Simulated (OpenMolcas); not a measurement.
**CH2ClI (chloroiodomethane) at CCSD(T)/def2-SVP (core potential)**

Aim: the vertical electron affinity of CH2ClI (chloroiodomethane) at CCSD(T)/def2-SVP (core potential), from 2 runs. 

The results are computed with OpenMolcas 26.06.

**Experimental background.**

Chloroiodomethane has been studied in the gas phase by photoionisation. Mass-analysed threshold ionisation in earlier work gave an adiabatic ionisation energy of 9.7506 ± 0.0006 eV [1]. The onset of the parent-ion yield, measured with synchrotron radiation on an effusive beam at 298 K, is 9.71 ± 0.01 eV [1]. The source regards the two as consistent [1], though they differ by 0.04 eV, more than the stated uncertainties. The electron is removed from the iodine nonbonding orbitals, leaving the cation in its ground state [1].

Photoionisation efficiency curves from the same beam experiment gave appearance energies for the fragment ions. Loss of iodine, forming CH₂Cl⁺, begins at 10.79 ± 0.01 eV, and loss of chlorine, forming CH₂I⁺, at 11.66 ± 0.03 eV [1]. The source attributes the former to direct breaking of the C–I bond [1]. Spin–orbit coupling in the free iodine atom lowers this threshold by roughly 0.3 eV relative to a calculation that omits it.

I⁺ appears at 13.15 ± 0.19 eV and ICl⁺ at 15.01 ± 0.02 eV [1]. Both lie above the adiabatic thresholds calculated for barrierless dissociation, ICl⁺ by much the more [1], and they are upper limits to the reaction energies.

For the electronic ground state, earlier experimental work gave a C–Cl length of 1.774 Å, a C–I length of 2.137 Å and a Cl–C–I angle of 112.5° [1].

Sources

[1] "VUV Photofragmentation of Chloroiodomethane: The Iso-CH2I–Cl and Iso-CH2Cl–I Radical Cation Formation" (2020, doi:10.1021/acs.jpca.0c05754)

The runs below aren't set against these values.

## (1) Starting point

CH2ClI has 5 atoms, charge 0, and is taken as a singlet. SMILES: `ClCI`. The coordinates come from a GFN2-xTB relaxation.

Bond lengths: Cl1–C2 1.765 Å, C2–I3 2.153 Å, C2–H4 1.085 Å, C2–H5 1.085 Å. Angles: Cl1–C2–I3 113.2°, Cl1–C2–H4 108.9°, Cl1–C2–H5 108.8°, I3–C2–H4 107.1°, I3–C2–H5 107.2°, H4–C2–H5 111.7°.

## (2) The energy at CCSD(T)/def2-SVP (core potential)

mol.xyz

```xyz
5

Cl    -1.484010     0.191190     0.874260
C     -0.057870     0.104240    -0.161510
I      1.562070    -1.009740     0.715080
H      0.306740     1.110250    -0.341770
H     -0.326920    -0.395940    -1.086060
```

job.inp

```
>>> EXPORT MOLCAS_PRINT=2

&GATEWAY
 BasLib=$CurrDir
 Coord=mol.xyz
 Basis=def2-SVP
 Group=NoSym

&SEWARD

&SCF
 PrOrbitals=0

&RASSCF
 FileOrb=$Project.ScfOrb
 Spin=1
 Nactel=0 0 0
 Inactive=25
 Ras2=0
 OutOrbitals=Canonical
 OrbListing=Nothing

&MOTRA
 JobIph
 Frozen=10

&CCSDT
 CCT
 Triples=2
 Iterations=50
 Extrapolation=5 4
```

The basis set def2-SVP is read from a file made from the Basis Set Exchange's data (not shown).

On the command line:

```
$ export MOLCAS_MEM=1860
$ pymolcas job.inp > job.log
```

Standard output:

```text
--- Start Module: gateway ---

                                              &GATEWAY

                       available to each process: 1.9 GB of memory, 1 thread

 Basis Set     1 Label: CL.DEF2-SVP
 Basis set is read from library:.
 basistype.tbl is not found

 Basis Set     2 Label: C.DEF2-SVP
 Basis set is read from library:.
 basistype.tbl is not found

 Basis Set     3 Label: I.DEF2-SVP
 Basis set is read from library:.
 basistype.tbl is not found

 Basis Set     4 Label: H.DEF2-SVP
 Basis set is read from library:.
 basistype.tbl is not found

++    Symmetry information:
      ---------------------

                    Character Table for C1

                             E
                    a        1  x, y, xy, Rz, z, xz, Ry, yz, Rx, I
--

++    Basis set information:
      ----------------------

      Basis set label: CL.DEF2-SVP.........

[... 161 lines left out ...]
      Nuclear repulsion energy =  159.73528004
[... 61 lines left out ...]
 *                                             SCF/KS-DFT Program, Final results                                             *
[... 142 lines left out ...]
                                         RASSCF iterations: Energy and convergence statistics
[... 17 lines left out ...]
++    Final optimization conditions:
[... 17 lines left out ...]
      Von Neumann Entropy (Root   1) = -0.00000
[... 53 lines left out ...]
      *** WARNING: Default frozen orbitals is overwritten by user input.
[... 125 lines left out ...]
  Final Work space requirements    :              3351842
[... 12 lines left out ...]
      Reference energy    :      -794.9911179522198
[... 59 lines left out ...]
 NOB   15
 NVA   43
 NVB   43

 NUMBER OF IRREPS             :  1
 MULTIPLICITY                 :  1
 OVERALL SYMMETRY STATE       :  1
 METHOD                       : CCSD+T(CCSD)+<T3(1)WT1> = CCSD(T)
 TYPE OF DENOMINATOR          : DIAGONAL
 SPIN ADAPTATION             : NONE
 CCSD RESULTS LOAD FROM FILE : RSTART
 PREFERENCE MATRIX MULT.     : NORMAL
 DENOMINATOR SHIFT FOR OCC.  :  0.00000E+00
 DENOMINATOR SHIFT FOR VIRT. :  0.00000E+00
 LEVEL OF OUTPUT PRINTING    : MINIMAL
 INPUT/OUTPUT HANDLING       : Standard SQ
 MATRIX HANDLING             : ESSL
 IJ CYCLE SEGMENTED          : NO

  Work space requirements :              2014964
  Allocation of work space : Done
       CCSD     =      -795.4192057195306
       T3 corr. =        -0.0114141383663
       CCSD + T3=      -795.4306198578971
  T3 energy decomposition into spin parts
  Eaaa =  -2.9211631609151882E-004
  Eaab =  -5.4149528670733114E-003
  Eabb =  -5.4149528670733079E-003
  Ebbb =  -2.9211631609151877E-004

      Happy Landing!

--- Stop Module: ccsdt /rc=_RC_ALL_IS_WELL_ ---
--- Module ccsdt spent 20 seconds ---

.##################.
.# Happy landing! #.
.##################.

    Timing: Wall=24.94 User=22.94 System=1.92
```

Run time: 25 s. Hardware: 1 thread of Arm Neoverse V1, shared host; peak memory 0.41 GiB.

## (3) The doublet anion

mol.xyz is that of step 2.

job.input

```
* CH2ClI CCSD(T)
>>> EXPORT MOLCAS_PRINT=2

&GATEWAY
  BASLIB
  $CurrDir
  COORD
  mol.xyz
  BASIS
  def2-SVP
  GROUP
  NoSym

&SEWARD

&SCF
  UHF
  CHARGE
  -1
  SPIN
  2
  PRORBITALS
  0

&RASSCF
  FILEORB
  $Project.UnaOrb
  SPIN
  2
  NACTEL
  1 0 0
  INACTIVE
  25
  RAS2
  1
  OUTORBITALS
  Canonical
  ORBLISTING
  Nothing

&MOTRA
  JOBIPH
  FROZEN
  10

&CCSDT
  CCT
  TRIPLES
  3
  ITERATIONS
  50
  EXTRAPOLATION
  5 4
```

The basis set def2-SVP is read from a file made from the Basis Set Exchange's data (not shown).

On the command line:

```
$ export MOLCAS_MEM=1860
$ pymolcas job.input > job.log
```

Standard output:

```text
--- Start Module: gateway ---

                                              &GATEWAY

                       available to each process: 1.9 GB of memory, 1 thread

 Basis Set     1 Label: CL.DEF2-SVP
 Basis set is read from library:.
 basistype.tbl is not found

 Basis Set     2 Label: C.DEF2-SVP
 Basis set is read from library:.
 basistype.tbl is not found

 Basis Set     3 Label: I.DEF2-SVP
 Basis set is read from library:.
 basistype.tbl is not found

 Basis Set     4 Label: H.DEF2-SVP
 Basis set is read from library:.
 basistype.tbl is not found

++    Symmetry information:
      ---------------------

                    Character Table for C1

                             E
                    a        1  x, y, xy, Rz, z, xz, Ry, yz, Rx, I
--

++    Basis set information:
      ----------------------

      Basis set label: CL.DEF2-SVP.........

[... 235 lines left out ...]
 *                                             SCF/KS-DFT Program, Final results                                             *
[... 195 lines left out ...]
      Title:UHF natural orbitals
[... 29 lines left out ...]
      energy=    -794.935525
[... 14 lines left out ...]
      RASSCF energy for state  1                   -794.93552469
[... 72 lines left out ...]
      Natural orbitals for root   1 are written to the RASORB.1 file
[... 119 lines left out ...]
      energy convergence criterium                0.00000010000000
[... 30 lines left out ...]
      Reference energy    :      -794.9355246906529
[... 63 lines left out ...]
 NUMBER OF IRREPS             :  1
 MULTIPLICITY                 :  2
 OVERALL SYMMETRY STATE       :  1
 METHOD                       : CCSD+T(CCSD)+<T3(1)WT1>+<T3(1)UT2> = CCSD(T)
 TYPE OF DENOMINATOR          : DIAGONAL
 SPIN ADAPTATION             : NONE
 CCSD RESULTS LOAD FROM FILE : RSTART
 PREFERENCE MATRIX MULT.     : NORMAL
 DENOMINATOR SHIFT FOR OCC.  :  0.00000E+00
 DENOMINATOR SHIFT FOR VIRT. :  0.00000E+00
 LEVEL OF OUTPUT PRINTING    : MINIMAL
 INPUT/OUTPUT HANDLING       : Standard SQ
 MATRIX HANDLING             : ESSL
 IJ CYCLE SEGMENTED          : NO

  Work space requirements :              2105789
  Allocation of work space : Done
       CCSD     =      -795.3707609000361
       T3 corr. =        -0.0105897190276
       CCSD + T3=      -795.3813506190636
  T3 energy decomposition into spin parts
  Eaaa =  -3.0209229481332556E-004
  Eaab =  -5.1417305256132037E-003
  Eabb =  -4.8413076506583757E-003
  Ebbb =  -3.0458855650727007E-004

      Happy Landing!

--- Stop Module: ccsdt /rc=_RC_ALL_IS_WELL_ ---
--- Module ccsdt spent 23 seconds ---

.##################.
.# Happy landing! #.
.##################.

    Timing: Wall=30.38 User=26.93 System=3.40
```

Wall time 31 s (1 thread of Arm Neoverse V1, shared host); peak memory 0.41 GiB.

## (4) Outcome

At CCSD(T)/def2-SVP (core potential), 10 core orbitals frozen:

```
                                                    quantity          value
                                singlet CH2ClI: total energy  -795.43062 Eh
          singlet CH2ClI: dipole moment (mean-field density)         1.65 D
         singlet CH2ClI: HOMO energy (Hartree–Fock orbitals)      -10.18 eV
         singlet CH2ClI: LUMO energy (Hartree–Fock orbitals)        2.27 eV
       singlet CH2ClI: HOMO–LUMO gap (Hartree–Fock orbitals)       12.46 eV
singlet CH2ClI: correlation energy (10 core orbitals frozen)     -439.5 mEh
                              singlet CH2ClI: (T) correction     -11.41 mEh
                                 doublet anion: total energy  -795.38135 Eh
                               doublet anion: (T) correction     -10.59 mEh
           vertical electron affinity (to the doublet anion)      -1.341 eV
```

The anion lies 1.34 eV (129 kJ/mol) above the neutral: the electron isn't bound at this level, and such a value depends on the basis. Without diffuse functions anions come out too high. The triples (singlet CH2ClI) make up 2.6 % of the correlation energy.
